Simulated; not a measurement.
Molecular dynamics of K$_{4}$Na$_{7}$Au$_{4}$O$_{8}$

input.yaml

```yaml
accuracy: low
crystal:
  lattice:
    - [0.0, 10.296963, 3.986195]
    - [5.493005, 0.0, 3.986195]
    - [5.493005, 10.296963, 0.0]
  atoms:
    - { symbol: K, position: [0.32439237, 0.72535662, 0.14952425] }
    - { symbol: K, position: [-0.00130858, 0.53736598, 0.04319957] }
    - { symbol: Na, position: [0.80905207, 0.5805748, 0.43428567] }
    - { symbol: Na, position: [0.53489418, 1.00788138, 0.19680115] }
    - { symbol: Na, position: [0.94247075, 0.07477279, 0.30340237] }
    - { symbol: Na, position: [0.0619494, 0.86487293, 0.62500225] }
    - { symbol: Au, position: [-0.07916218, -0.02482839, 0.08912792] }
    - { symbol: Au, position: [0.29896617, 0.22187644, 0.20506715] }
    - { symbol: O, position: [0.21159272, 0.28482399, 0.41997929] }
    - { symbol: O, position: [0.32243167, 0.68175515, 0.51303582] }
    - { symbol: O, position: [0.72714515, 0.32139066, 0.4280584] }
    - { symbol: O, position: [0.40141093, 0.14123352, 0.00184391] }
    - { symbol: K, position: [0.80409223, 0.24616766, 0.76027556] }
    - { symbol: K, position: [0.39862574, -0.03535163, 0.68315509] }
    - { symbol: Na, position: [0.47600848, 0.09974644, 0.78480279] }
    - { symbol: Na, position: [0.16997952, 0.30182148, 0.6706015] }
    - { symbol: Na, position: [0.56918035, 0.46058584, 0.17386316] }
    - { symbol: Au, position: [0.54632304, 0.53776416, 0.44305585] }
    - { symbol: Au, position: [0.73488729, 0.76620294, 0.72778203] }
    - { symbol: O, position: [0.69857091, 0.78709013, 0.9366988] }
    - { symbol: O, position: [0.79095997, 0.20203831, 0.0629559] }
    - { symbol: O, position: [0.11336054, 0.8380919, 1.08766606] }
    - { symbol: O, position: [0.66472158, 0.85641057, 0.61513791] }
basis:
  ecutwfc: 420.0
kpoints:
  mp_grid: { grid: [2, 2, 2] }
hamiltonian:
  xc: lda
scf:
  occupations: { method: fermi_dirac, width: 0.05 }
  lower_state_search: "off"
md:
  timestep: 1
  n_steps: 330
  ensemble: nvt_langevin
  temperature: 1560.0
  initial_velocities: maxwell_boltzmann
  seed: 793699
  friction: 0.005
```

Command:

```bash
$ dft run input.yaml --threads 4 --pin off --max-ram 10240MiB --backend cpu --events-out ev --progress --plain --runs-dir out
```

It goes on from the last frame of an earlier run, with new velocities.

Output, in part (step lines):

```
md step     0: t =     0.00 fs  T =  1492.2 K  F+E_penalty+E_count = -72152.30044618 eV  E_kin = 4.436203 eV  (20 SCF iters)
md step     1: t =     1.00 fs  T =  1505.6 K  F+E_penalty+E_count = -72152.25889688 eV  E_kin = 4.476196 eV  (17 SCF iters)
md step     2: t =     2.00 fs  T =  1489.4 K  F+E_penalty+E_count = -72152.19945837 eV  E_kin = 4.427918 eV  (17 SCF iters)
md step     3: t =     3.00 fs  T =  1436.1 K  F+E_penalty+E_count = -72152.12291437 eV  E_kin = 4.269467 eV  (17 SCF iters)
md step     4: t =     4.00 fs  T =  1373.9 K  F+E_penalty+E_count = -72152.03533887 eV  E_kin = 4.084627 eV  (17 SCF iters)
md step     5: t =     5.00 fs  T =  1322.6 K  F+E_penalty+E_count = -72151.93888019 eV  E_kin = 3.932087 eV  (11 SCF iters)
md step     6: t =     6.00 fs  T =  1320.9 K  F+E_penalty+E_count = -72151.83535632 eV  E_kin = 3.927146 eV  (11 SCF iters)
md step     7: t =     7.00 fs  T =  1269.3 K  F+E_penalty+E_count = -72151.72879223 eV  E_kin = 3.773713 eV  (10 SCF iters)
[... lines left out ...]
md step   330: t =   330.00 fs  T =  1414.6 K  F+E_penalty+E_count = -72151.18024615 eV  E_kin = 4.205605 eV  (15 SCF iters)
```

The steps, from the saved trajectory:

```json
{"time (fs)": "0.0", "T (K)": "1492", "potential energy less start (eV)": "0.000"}
{"time (fs)": "11.0", "T (K)": "1164", "potential energy less start (eV)": "0.941"}
{"time (fs)": "22.0", "T (K)": "1353", "potential energy less start (eV)": "0.592"}
{"time (fs)": "33.0", "T (K)": "1479", "potential energy less start (eV)": "0.443"}
{"time (fs)": "44.0", "T (K)": "1391", "potential energy less start (eV)": "0.832"}
{"time (fs)": "55.0", "T (K)": "1041", "potential energy less start (eV)": "1.607"}
{"time (fs)": "66.0", "T (K)": "1410", "potential energy less start (eV)": "0.582"}
{"time (fs)": "77.0", "T (K)": "1637", "potential energy less start (eV)": "0.072"}
{"time (fs)": "88.0", "T (K)": "1875", "potential energy less start (eV)": "-0.261"}
{"time (fs)": "99.0", "T (K)": "1530", "potential energy less start (eV)": "0.444"}
{"time (fs)": "110.0", "T (K)": "1281", "potential energy less start (eV)": "1.243"}
{"time (fs)": "121.0", "T (K)": "1197", "potential energy less start (eV)": "1.721"}
{"time (fs)": "132.0", "T (K)": "1555", "potential energy less start (eV)": "1.005"}
{"time (fs)": "143.0", "T (K)": "1317", "potential energy less start (eV)": "1.311"}
{"time (fs)": "154.0", "T (K)": "1508", "potential energy less start (eV)": "0.544"}
{"time (fs)": "165.0", "T (K)": "1500", "potential energy less start (eV)": "0.728"}
{"time (fs)": "176.0", "T (K)": "1196", "potential energy less start (eV)": "1.280"}
{"time (fs)": "187.0", "T (K)": "1519", "potential energy less start (eV)": "1.036"}
{"time (fs)": "198.0", "T (K)": "1753", "potential energy less start (eV)": "1.235"}
{"time (fs)": "209.0", "T (K)": "1762", "potential energy less start (eV)": "1.173"}
{"time (fs)": "220.0", "T (K)": "1675", "potential energy less start (eV)": "2.111"}
{"time (fs)": "231.0", "T (K)": "1470", "potential energy less start (eV)": "2.511"}
{"time (fs)": "242.0", "T (K)": "2045", "potential energy less start (eV)": "1.570"}
{"time (fs)": "253.0", "T (K)": "2121", "potential energy less start (eV)": "0.903"}
{"time (fs)": "264.0", "T (K)": "1787", "potential energy less start (eV)": "1.292"}
{"time (fs)": "275.0", "T (K)": "1520", "potential energy less start (eV)": "1.351"}
{"time (fs)": "286.0", "T (K)": "1566", "potential energy less start (eV)": "1.207"}
{"time (fs)": "297.0", "T (K)": "1400", "potential energy less start (eV)": "1.500"}
{"time (fs)": "308.0", "T (K)": "1083", "potential energy less start (eV)": "2.392"}
{"time (fs)": "319.0", "T (K)": "1256", "potential energy less start (eV)": "1.740"}
{"time (fs)": "330.0", "T (K)": "1415", "potential energy less start (eV)": "1.120"}
```

The run went to its last step. A run of 0.33 ps of so small a system gives no equilibrium averages. Limits of this set-up: coarse k mesh, odd electron count without spin, low accuracy level.

Mean squared displacements from the first frame to the last, about the centre of mass: K 1.29 Å², Na 1.88 Å², Au 0.41 Å², O 0.84 Å².

Last frame:

```xyz
23
Lattice="0.0000 10.2970 3.9862 5.4930 0.0000 3.9862 5.4930 10.2970 0.0000" Properties=species:S:1:pos:R:3
K 5.256 6.306 3.852
K 3.059 1.369 2.065
Na 6.259 12.201 5.005
Na 6.485 7.850 5.582
Na 0.413 13.907 3.360
Na 9.595 7.789 3.615
Au 0.167 -0.129 -0.557
Au 2.837 5.734 1.471
O 4.603 6.559 1.543
O 7.873 8.718 4.186
O 5.001 11.139 2.876
O 1.109 4.843 1.346
K 6.538 15.667 3.660
K 3.070 10.620 1.827
Na 5.031 13.165 1.588
Na 7.405 7.643 1.826
Na 3.138 8.239 3.222
Au 6.145 9.699 3.574
Au 8.309 15.322 6.070
O 9.465 16.961 5.865
O 0.942 8.335 3.636
O 10.258 11.892 3.604
O 7.517 13.517 5.771
```

The run took 44 min on 4 threads of Arm Neoverse V1, on a shared host, peak memory 1.8 GiB.
